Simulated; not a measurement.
# TiO2: interstitial N, part 2 of 3

What does interstitial N do to the electrons of TiO2 (I4_1/amd host)? The defect is relaxed in a supercell and its densities are compared with the perfect crystal's.

DFT PBE, scalar-relativistic, plane waves, PAW. Earlier steps stand in the parts before.

## (4) The neutral defect

File input.yaml:

```yaml
crystal:
  lattice:
    - [5.6763, -1.8921, -4.7573]
    - [-1.8921, 5.6763, -4.7573]
    - [7.5684, 7.5684, 0.0]
  atoms:
    - { symbol: Ti, position: [0.0086591918, -0.0022451897, -0.0035655337] }
    - { symbol: Ti, position: [0.5027917015, 0.4971332672, 0.0042394642] }
    - { symbol: Ti, position: [0.7512171285, 0.2541097904, 0.2561305863] }
    - { symbol: Ti, position: [0.2476742153, 0.7501696172, 0.2482119777] }
    - { symbol: Ti, position: [0.5040390651, 0.4910986817, 0.5081431904] }
    - { symbol: Ti, position: [0.0015168383, 0.0011822801, 0.5017180846] }
    - { symbol: Ti, position: [0.2512594014, 0.7441148322, 0.7542159628] }
    - { symbol: Ti, position: [0.7559831412, 0.2455119465, 0.7530790853] }
    - { symbol: Ti, position: [0.6129784942, 0.8585708361, 0.2602447462] }
    - { symbol: Ti, position: [0.129722852, 0.3722672485, 0.2534837146] }
    - { symbol: Ti, position: [0.3772802167, 0.117750764, 0.5038690285] }
    - { symbol: Ti, position: [0.8788505796, 0.624482556, 0.5023770466] }
    - { symbol: Ti, position: [0.1273069914, 0.3735807162, 0.751071801] }
    - { symbol: Ti, position: [0.6282940889, 0.8713406383, 0.7524083781] }
    - { symbol: Ti, position: [0.8745798365, 0.624504259, 0.0040267751] }
    - { symbol: Ti, position: [0.3807505687, 0.1226786336, 0.00176884] }
    - { symbol: O, position: [0.792530654, 0.7988015825, 0.1055441667] }
    - { symbol: O, position: [0.2946435303, 0.2879552939, 0.107104594] }
    - { symbol: O, position: [0.5494887703, 0.038438958, 0.3537154271] }
    - { symbol: O, position: [0.0439953076, 0.5397972587, 0.3575255071] }
    - { symbol: O, position: [0.2945267128, 0.2858779434, 0.6076232721] }
    - { symbol: O, position: [0.7940801868, 0.7905749518, 0.6052961401] }
    - { symbol: O, position: [0.0393096434, 0.5391400553, 0.8566019741] }
    - { symbol: O, position: [0.5446091898, 0.0417013918, 0.8549328791] }
    - { symbol: O, position: [0.4173766642, 0.6613748062, 0.3580006258] }
    - { symbol: O, position: [0.9137729205, 0.1795934042, 0.3699904195], spin: 0.2 }
    - { symbol: O, position: [0.1695447234, 0.9115917215, 0.6064320682] }
    - { symbol: O, position: [0.6681549543, 0.4125068268, 0.6101209689] }
    - { symbol: O, position: [0.9365195599, 0.1566294926, 0.8380928743] }
    - { symbol: O, position: [0.4195169601, 0.6608571364, 0.8573554188] }
    - { symbol: O, position: [0.6568817954, 0.4371635862, 0.1180269737] }
    - { symbol: O, position: [0.1887814707, 0.9033902318, 0.0920689814], spin: 0.2 }
    - { symbol: O, position: [0.8023058294, 0.1463088501, 0.0923598711], spin: 0.17 }
    - { symbol: O, position: [0.334274491, 0.5799664973, 0.1490519996] }
    - { symbol: O, position: [0.5865991335, 0.327254938, 0.4031779179] }
    - { symbol: O, position: [0.0811510009, 0.8395686934, 0.3909555862], spin: 0.2 }
    - { symbol: O, position: [0.3371059671, 0.5796932357, 0.6488915758] }
    - { symbol: O, position: [0.8350417756, 0.0792057277, 0.6490931665] }
    - { symbol: O, position: [0.0891832035, 0.8273376798, 0.8999926494] }
    - { symbol: O, position: [0.5968159608, 0.3260482915, 0.9047241759] }
    - { symbol: O, position: [0.2177092877, 0.2049935118, 0.3960447552] }
    - { symbol: O, position: [0.7093326719, 0.6999325605, 0.4006665466] }
    - { symbol: O, position: [0.9616567884, 0.4616583306, 0.6476036883] }
    - { symbol: O, position: [0.4605714546, 0.9528312942, 0.6488055813] }
    - { symbol: O, position: [0.7135930013, 0.7076004732, 0.8953363483] }
    - { symbol: O, position: [0.2073969555, 0.2118269864, 0.9025326424] }
    - { symbol: O, position: [0.4564058241, 0.9574441547, 0.1518022264] }
    - { symbol: O, position: [0.9643704393, 0.4530422582, 0.1450883863] }
    - { symbol: "N", position: [-0.108269478, 0.057291187, 0.1802568646], spin: 0.26 }
magnetization:
  spin_polarized: true
basis:
  ecutwfc: 420
  fft_grid_basis: typed
kpoints:
  mp_grid: { grid: [2, 2, 1] }
hamiltonian:
  xc: pbe
  pseudopotentials: { kind: paw }
scf:
  occupations: { method: gaussian, width: 0.05 }
output:
  forces: true
  stress: false
  eigenvalues: true
  bader: true
  write_density: true
  volumetric_format: npy
  populations: true
```

Run with:

```sh
$ dft run input.yaml --threads 4 --pin off --max-ram 10240MiB --backend cpu --events-out ev --progress --plain --runs-dir out
```

Output:

```text
Warning: RAYON_NUM_THREADS=4 ignored (pool sized by the plan → 4); use --threads N
Engine: dft, x86_64-unknown-linux-gnu
Pseudopotentials: kind: paw
Pseudopotential: Ti, paw, valence charge 12, recommended cutoff 420 eV (normal), Ti.paw
Pseudopotential: O, paw, valence charge 6, recommended cutoff 420 eV (normal), O.paw
Pseudopotential: N, paw, valence charge 5, recommended cutoff 420 eV (normal), N.paw
Functional definition: PBE
  parameter kappa = 0.804
  parameter beta = 0.06672455060314922
  exchange = pbe_x(kappa = kappa, mu = beta*pi^2/3)
  correlation = pbe_c(beta = beta)
Crystal: 49 atoms, lattice volume = 545.003 Å³
Basis set: ecut = 420 eV, 10631 PW (Γ), exchange–correlation on 108×108×144 points (8 copies of the dense FFT grid, shifted against one another)
Bands: 245, of which v1, the nominal top of the filled ones, is band 195 counted from 1 (194 counted from 0)
Symmetry: 1 space group operations
Space group: P1 (ITA 1), of the structure as read, at distance tolerance 8.2e-5 Å
Magnetic group: BNS 1.1 (UNI 1), of the structure as read, at distance tolerance 8.2e-5 Å
k-points: 4
Non-local potential: Ti, projectors of the file, l = 0: 3, l = 1: 2, l = 2: 3, l = 3: 1
Non-local potential: O, projectors of the file, l = 0: 2, l = 1: 2, l = 2: 1
Non-local potential: N, projectors of the file, l = 0: 2, l = 1: 2, l = 2: 1
PAW form: soft (Blöchl's): semilocal exchange-correlation on the pseudo side does not see the compensation charge
PAW one-centre angular grid: Ti, 590 points (default); XC on 64 Gauss nodes
PAW one-centre angular grid: O, 110 points (default); XC on 64 Gauss nodes
PAW one-centre angular grid: N, 110 points (default); XC on 64 Gauss nodes
Initial density: superposition of atomic densities (chi_scale 0.1, normalization cell, long waves kept (reshape's long-wave potential 0.07 eV rms))
Starting moments: Σ|m| = 1.03 μB on 5 of 49 sites
Initial wavefunctions: pseudopotential atomic-orbital guess
Functional: x = pbe(κ = 0.804, μ = 0.2195149727645171), c = pbe(β = 0.06672455060314922)
SCF iter   1: F=—  HF=-58596.240847 eV  |F-HF|=—  |Δ(HF+E_count)|=         —  Δρ=3.63e-2 (↑3.63e-2 ↓3.48e-2)  dr2=3.35e1  dr2_m=1.34e-1  M=0.680 μB ∫|m|=0.736 μB  β_m=0.30  ethr=3.10e-3  ⟨swp⟩=5.0  Hψ=7379  notcnv=0
Mixer restart at iter 1: flushing history
preconditioner: auto → Kerker (q_TF=auto, 2.579 Å⁻¹)  [metal: Δε(μ)=0.022 eV  Ē_g=9.816 eV  σ=0.050 eV  W_gap=0.24  n_scr=154 (ndim 8)  ℏωp=25.7 eV  f_vac=0.000  D(μ)=15.95/eV (n_scr^D=102)]
spin=Collinear: Kerker preconditioning applied to the charge; magnetization (m = ρ↑ − ρ↓) channel mixes plain (no charge-response kernel on spin).
SCF iter   2: F=—  HF=-58593.918094 eV  |F-HF|=—  |Δ(HF+E_count)|=    2.32e0  Δρ=2.32e-2 (↑2.25e-2 ↓2.32e-2)  dr2=1.43e1  dr2_m=1.28e-1  M=0.999 μB ∫|m|=1.052 μB  β_m=0.50  ethr=3.10e-3  ⟨swp⟩=2.0  Hψ=3354  notcnv=0  defer=350
[... 1 line left out ...]
spin=Collinear: Resta preconditioning applied to the charge; magnetization (m = ρ↑ − ρ↓) channel mixes plain (no charge-response kernel on spin).
[... 11 lines left out ...]
SCF iter  14: F=—  HF=-58599.291647 eV  |F-HF|=—  |Δ(HF+E_count)|=   4.60e-7  Δρ=3.19e-6 (↑3.12e-6 ↓3.19e-6)  dr2=2.49e-7  dr2_m=2.04e-9  M=1.000 μB ∫|m|=1.109 μB  β_m=0.72  ethr=2.10e-10  ⟨swp⟩=2.0  Hψ=2748  notcnv=0  defer=356
SCF iter  15: F=—  HF=-58599.291647 eV  |F-HF|=—  |Δ(HF+E_count)|=   1.21e-7  Δρ=2.35e-6 (↑2.33e-6 ↓2.35e-6)  dr2=1.28e-7  dr2_m=7.81e-11  M=1.000 μB ∫|m|=1.109 μB  β_m=0.64  ethr=6.40e-11  ⟨swp⟩=2.0  Hψ=2991  notcnv=0  defer=356
SCF iter  16: F=-58599.291647 eV  HF=-58599.291647 eV  |F-HF|=2.74e-9  |Δ(HF+E_count)|=   1.27e-8  Δρ=8.12e-7 (↑7.93e-7 ↓8.12e-7)  dr2=1.68e-8  dr2_m=8.41e-11  M=1.000 μB ∫|m|=1.109 μB  ethr=2.57e-11  ⟨swp⟩=10.0  Hψ=8273  notcnv=0
SCF 1 converged in 16 iterations: F = -58599.291647 eV  dr2 = 1.68e-8
SCF converged after 16 iterations
Magnetization: 1.0000 μB (195.0000 up, 194.0000 down)
Absolute magnetization: 1.1126 μB (∫|ρ↑−ρ↓|, with the PAW one-centre terms)
Spin contamination: 0.0042 ħ² per cell (⟨S²⟩ above its minimum at these occupations)
Per-site moments (μB) at R_I (Å): [(-0.009689871881279122, 0.7833587241728703), (0.00017654704716542916, 0.7905611127014129), (-0.009522376440436929, 0.779944848921439), (0.0014510437371604542, 0.7720565720584965), (0.0008466745392485022, 0.7822266832625056), (-0.0006353663903904069, 0.7802150784333033), (-5.6225253476864984e-5, 0.7918133731116616), (-0.0006102007979191305, 0.7830403715268496), (0.03777919951274438, 0.7708316411922465), (0.00019672801839527713, 0.7971259391771692), (0.0007896501111857239, 0.791220984020046), (0.0007227291402011289, 0.7901602504454943), (-0.00021262730286106162, 0.7944540963897593), (0.0003107260030122658, 0.7889114460913815), (0.0005836855639316505, 0.7961739342055235), (0.0002861098701217021, 0.7928605124764018), (0.019286327409486773, 0.7986000260712564), (0.0012045740768181013, 0.7983167138026502), (0.019252268287705772, 0.7959926953663448), (0.0011351922351276493, 0.7952362607440162), (0.0017437743579779227, 0.7991846747386947), (1.439412077973147e-5, 0.7926344638197668), (0.0013612246213765243, 0.8004218068325201), (0.00017582591315346382, 0.7928605124764018), (0.002859315938159567, 0.7708316411922465), (0.011587457579435216, 0.7802150784333033), (5.7523763756651976e-5, 0.8013151923597821), (0.000781800571652205, 0.7822266832625056), (0.006892422786341654, 0.7830403715268496), (9.937594149440937e-5, 0.7971927895765346), (0.005929461734291889, 0.7905611127014129), (0.009220955456144223, 0.7720565720584965), (0.16748637292540597, 0.5532881534649828), (0.0007883380406732153, 0.7932783051291947), (-0.00010601304477812715, 0.779944848921439), (0.0005958325160124675, 0.7995172729432325), (0.00015508352214457436, 0.7924702862451755), (0.0020417112220262683, 0.7920331587193546), (-0.0001565583689115002, 0.7833587241728703), (3.1056934424794815e-6, 0.8002548640443727), (0.001310004303451694, 0.791220984020046), (0.016018676144477408, 0.7951190523143371), (0.0005106927760379556, 0.7901602504454943), (0.0006910167539293624, 0.7925864402939112), (0.0015199295672150717, 0.7889114460913815), (0.003956413698252225, 0.8032210900483002), (0.010558158364008119, 0.7906310409614723), (0.003160766289723671, 0.8012675956098085), (0.2641810819627134, 0.5532881534649828)]
Free energy (F): -58599.291647 eV
Harris-Foulkes:  -58599.291647 eV  (|F-HF|=2.74e-9)
Internal energy: -58599.291647 eV  (E = F + TS)
E sigma→0 (E₀):  -58599.291647 eV
Fermi energy:    8.733685 eV
--- Per-component energies (eV) ---
  E_band       = -3572.421238
  E_kinetic    = 10123.599410
  E_local      = -28429.903734  (includes V_loc(G=0)·N_el)
  E_nonlocal   = 1622.917261
  E_hartree    = 11006.671893
  E_xc         = -4004.259752
  E_vxc        = -5071.550032  (∫ρ·V_xc dr)
  E_paw        = -21907.009405  (= ΣΔE_a)
  E_vpaw       = -3830.912619  (= ΣTr[D̂ρ^β])
  E_aug_tail   = 0.080884  (compensation charges beyond the density's cutoff)
  E_ewald      = -27011.388202
  E_smearing   = -0.000000  (= −TS)
  E_closure    = 0.000000  (closes the sum)
  Σ components = -58599.291647   (vs F -58599.291647, Δ=0.00e0)
--- Forces (eV/Å), atoms counted from 1 ---
  atom   1  Ti     0.01172364    -0.02377952     0.02230820
  atom   2  Ti    -0.02451166     0.00162607     0.01047379
  atom   3  Ti    -0.02710737     0.03251156     0.01486623
  atom   4  Ti     0.02853707     0.00510129    -0.00406214
  atom   5  Ti     0.00829321    -0.01374485     0.00065893
  atom   6  Ti     0.03014063     0.00157495     0.00685846
  atom   7  Ti    -0.01120012    -0.02574970    -0.04867172
  atom   8  Ti    -0.03331611    -0.02515208    -0.00003973
  atom   9  Ti     0.04235258     0.02895990     0.02998026
  atom  10  Ti     0.03409140     0.01159331    -0.01866505
  atom  11  Ti     0.00821229    -0.00768829    -0.01611716
  atom  12  Ti    -0.03367639     0.00626562     0.00828686
  atom  13  Ti    -0.01478003    -0.03605469    -0.03133983
  atom  14  Ti    -0.04093537    -0.00708108     0.00301992
  atom  15  Ti    -0.01271021    -0.01060976     0.00587784
  atom  16  Ti     0.02833272     0.01594461    -0.00490106
  atom  17  O      0.00726448    -0.01837418    -0.01961236
  atom  18  O      0.00786086    -0.00733493     0.00151747
  atom  19  O     -0.01486853    -0.02836931    -0.01714776
  atom  20  O     -0.00086258    -0.00972244    -0.00158106
  atom  21  O     -0.00791128     0.02092435     0.00201477
  atom  22  O     -0.00672408     0.00083312     0.00277453
  atom  23  O      0.01130389     0.01858846     0.02715821
  atom  24  O     -0.00033757     0.00712445    -0.00460773
  atom  25  O     -0.01126423     0.00750369    -0.00877314
  atom  26  O     -0.02359332     0.00419428     0.00179498
  atom  27  O      0.00746036     0.01187843     0.00930535
  atom  28  O      0.03287616     0.00357989    -0.00401074
  atom  29  O      0.00054913    -0.00129426     0.00384340
  atom  30  O     -0.00741427     0.00149942     0.00005354
  atom  31  O      0.03216258    -0.00123348    -0.00519131
  atom  32  O     -0.01831989    -0.00988130    -0.00635581
  atom  33  O      0.03577697     0.03360843    -0.00868515
  atom  34  O     -0.00543838    -0.00041600     0.00933736
  atom  35  O      0.02340977     0.00959828    -0.00684064
  atom  36  O     -0.00236745     0.00301843    -0.01354280
  atom  37  O     -0.00840698     0.01198551     0.01741559
  atom  38  O      0.01121730     0.00616978     0.00195670
  atom  39  O     -0.00996483     0.03200456    -0.00505700
  atom  40  O     -0.00453829    -0.01328015    -0.00036379
  atom  41  O     -0.04132278    -0.01614411     0.02940017
  atom  42  O     -0.00249894    -0.00392811     0.00567600
  atom  43  O      0.02388241    -0.00561681     0.00756008
  atom  44  O      0.02616177    -0.00338360     0.00077840
  atom  45  O      0.03045318    -0.00102116    -0.00934968
  atom  46  O      0.00554962     0.01134271     0.00220354
  atom  47  O     -0.03942922     0.00521414    -0.00118728
  atom  48  O     -0.02315239     0.00529007    -0.01388553
  atom  49  N     -0.02099740    -0.02807369     0.02485744
  max |Σ_I F_I| component: 3.77e-5 eV/Å
--- Band table (eV; the first three rows and the last of 8) ---
[... 4 lines left out ...]
--- Löwdin populations: 49 sites ---
  site symbol       q [e]    m [muB]
     0     Ti     10.7236    -0.0171
     1     Ti     10.6482     0.0002
     2     Ti     10.7209    -0.0170
     3     Ti     10.6562     0.0022
     4     Ti     10.6515     0.0010
     5     Ti     10.6501    -0.0011
     6     Ti     10.6455    -0.0002
     7     Ti     10.6508    -0.0012
     8     Ti     10.6914     0.0710
     9     Ti     10.6500    -0.0002
    10     Ti     10.6439     0.0014
    11     Ti     10.6429     0.0007
    12     Ti     10.6540    -0.0005
    13     Ti     10.6431     0.0005
    14     Ti     10.6492     0.0011
    15     Ti     10.6467    -0.0003
    16      O      6.6487     0.0220
    17      O      6.6402     0.0011
    18      O      6.6476     0.0220
    19      O      6.6387     0.0015
    20      O      6.6371     0.0022
    21      O      6.6348     0.0000
    22      O      6.6416     0.0013
    23      O      6.6394     0.0002
    24      O      6.6179     0.0042
    25      O      6.6099     0.0130
    26      O      6.6450     0.0001
    27      O      6.6339     0.0009
    28      O      6.6156     0.0077
    29      O      6.6438     0.0001
    30      O      6.6214     0.0066
    31      O      6.6039     0.0103
    32      O      6.2647     0.2617
    33      O      6.6237     0.0008
    34      O      6.6152    -0.0004
    35      O      6.6525     0.0008
    36      O      6.6362     0.0002
    37      O      6.6227     0.0022
    38      O      6.6158    -0.0005
    39      O      6.6549     0.0000
    40      O      6.6366     0.0014
    41      O      6.6352     0.0166
    42      O      6.6371     0.0007
    43      O      6.6403     0.0008
    44      O      6.6351     0.0018
    45      O      6.6459     0.0046
    46      O      6.6294     0.0112
    47      O      6.6445     0.0037
    48      N      5.2169     0.5581
  spilling = 0.003357 (of n_electrons = 389.000000)
--- Bader charges: 49 sites ---
  site symbol  charge [e]  shift [e]    m [muB]
     0     Ti      2.2093     0.0037    -0.0122
     1     Ti      2.2683     0.0043     0.0003
     2     Ti      2.2087     0.0036    -0.0121
     3     Ti      2.2639     0.0045     0.0021
     4     Ti      2.2721     0.0045     0.0013
     5     Ti      2.2675     0.0044    -0.0008
     6     Ti      2.2741     0.0042    -0.0001
     7     Ti      2.2697     0.0045    -0.0008
     8     Ti      2.2319     0.0049     0.0602
     9     Ti      2.2720     0.0043     0.0002
    10     Ti      2.2743     0.0043     0.0012
    11     Ti      2.2764     0.0044     0.0010
    12     Ti      2.2708     0.0043    -0.0003
    13     Ti      2.2761     0.0044     0.0004
    14     Ti      2.2691     0.0042     0.0010
    15     Ti      2.2725     0.0043     0.0004
    16      O     -1.1422     0.0020     0.0236
    17      O     -1.1369     0.0021     0.0022
    18      O     -1.1397     0.0020     0.0234
    19      O     -1.1396     0.0022     0.0013
    20      O     -1.1365     0.0022     0.0019
    21      O     -1.1356     0.0022     0.0000
    22      O     -1.1355     0.0020     0.0019
    23      O     -1.1399     0.0022     0.0002
    24      O     -1.1213     0.0024     0.0036
    25      O     -1.1133     0.0024     0.0132
    26      O     -1.1416     0.0020     0.0000
    27      O     -1.1357     0.0023     0.0008
    28      O     -1.1186     0.0024     0.0076
    29      O     -1.1399     0.0021     0.0001
    30      O     -1.1189     0.0023     0.0066
    31      O     -1.1097     0.0025     0.0108
    32      O     -0.6516     0.0102     0.2624
    33      O     -1.1272     0.0024     0.0010
    34      O     -1.1268     0.0025    -0.0004
    35      O     -1.1470     0.0020     0.0005
    36      O     -1.1408     0.0023     0.0002
    37      O     -1.1251     0.0024     0.0022
    38      O     -1.1274     0.0025    -0.0004
    39      O     -1.1474     0.0019     0.0000
    40      O     -1.1364     0.0021     0.0016
    41      O     -1.1347     0.0022     0.0204
    42      O     -1.1367     0.0022     0.0006
    43      O     -1.1394     0.0022     0.0008
    44      O     -1.1352     0.0022     0.0019
    45      O     -1.1407     0.0020     0.0051
    46      O     -1.1298     0.0023     0.0136
    47      O     -1.1402     0.0020     0.0043
    48      N     -0.3856     0.0098     0.5472
  estimated error of the sums over rays = 6.1e-4 e
```

It took 1.8 min on 4 threads of Intel Xeon 6975P-C (Granite Rapids), shared host; peak memory 2.9 GiB.

Spin density, up less down.

Spin density, up less down in a lattice plane of the grid's cell (edges 7.64 and 7.64 Å, at 0.248 of the third edge), which holds Ti.

Ten even steps from '0' (-12.28 × 10⁻³ e/Å³) to '9' (221.17 × 10⁻³ e/Å³):
```
000000000000000001256300
000000000000011112222100
000000000000022211111000
000000000000011000000000
000000000000000000000000
000000000000000000000000
000000000000000000000000
000000000000000000000000
000000000000000000000000
000000000000000000000000
000000000000000000000000
000000000000000000000000
000000000000000000000000
000000000000000000000000
000000000000000000000000
000000000000000000000000
000000000000000000000000
000000000000000000000010
000000000000000000133100
000000000000000001369500
```
Columns run along the first of these edges and rows up along the second, over one cell in 24 and 20 even steps from the bottom left corner. Atoms in the plane (fractional): Ti at (0.75, 0.25), Ti at (0.25, 0.75), Ti at (0.61, 0.86), Ti at (0.13, 0.37).

What does the spin density show?

The supercell carries 1.0 μB. The unpaired spin is localised: about 90 % lies on the atoms within 3.2 Å of the site, which are 30 % of all atoms; mostly on one N atom 1.3 Å from the site (55 %) and one O atom 2.6 Å from the site (25 %).

Density of the defect cell less that of the perfect one in a lattice plane of the grid's cell (edges 7.64 and 7.64 Å, at 0.248 of the third edge), which holds Ti.

Ten even steps from ' ' (-1.71 e/Å³) to '@' (1.43 e/Å³):
```
++++++++++++++++++++++++++==::  ..==++++******++
++++++++++++++++++++++++++**==::  ::++++++++++++
++++++++++++++++++++++++++%%%%**----++++++++++++
++++++++****++====++++++++##@@@@##++++++++++++++
++++++++****++====++++++++++****++++++++++++++++
++++++++****++====++++++++++++++++++++++++++++++
++++++++++++++++++++++++++++++++++++++++++++++++
++++++++++++++++++++++++++++++++++++++++++++++++
++++++++++++++++++++++++++++++++++++++++++++++++
++++++++++++++++++++++++++++++++++++++++++++++++
++==--==**++++++++++++++++++++++++++++++++++++++
++--::==**##++++++++++++++++++++++++++++++++++++
++----++####++++++++++++++++++++++**##**++++++++
++====++****++++++++++++++++++++++**##%%##++++++
++++++++++++++++++++++++++++++++----++****++++++
++++++++++++++++++++++++++++++++==::::==++++++==
++++++++++++++++++++++++++++++++++====++++++++++
++++++++++++++++++++++++++++++++++++++++**##**++
++++++++++++++++++++++++++++++++++++++**%%%%##**
++++++++++++++++++++++++++++++++++++++**%%%%##**
```
Columns run along the first of these edges and rows up along the second, over one cell in 24 and 20 even steps from the bottom left corner. Atoms in the plane (fractional): Ti at (0.75, 0.25), Ti at (0.25, 0.75), Ti at (0.61, 0.86), Ti at (0.13, 0.37).

(Continued in part 3 of 3.)
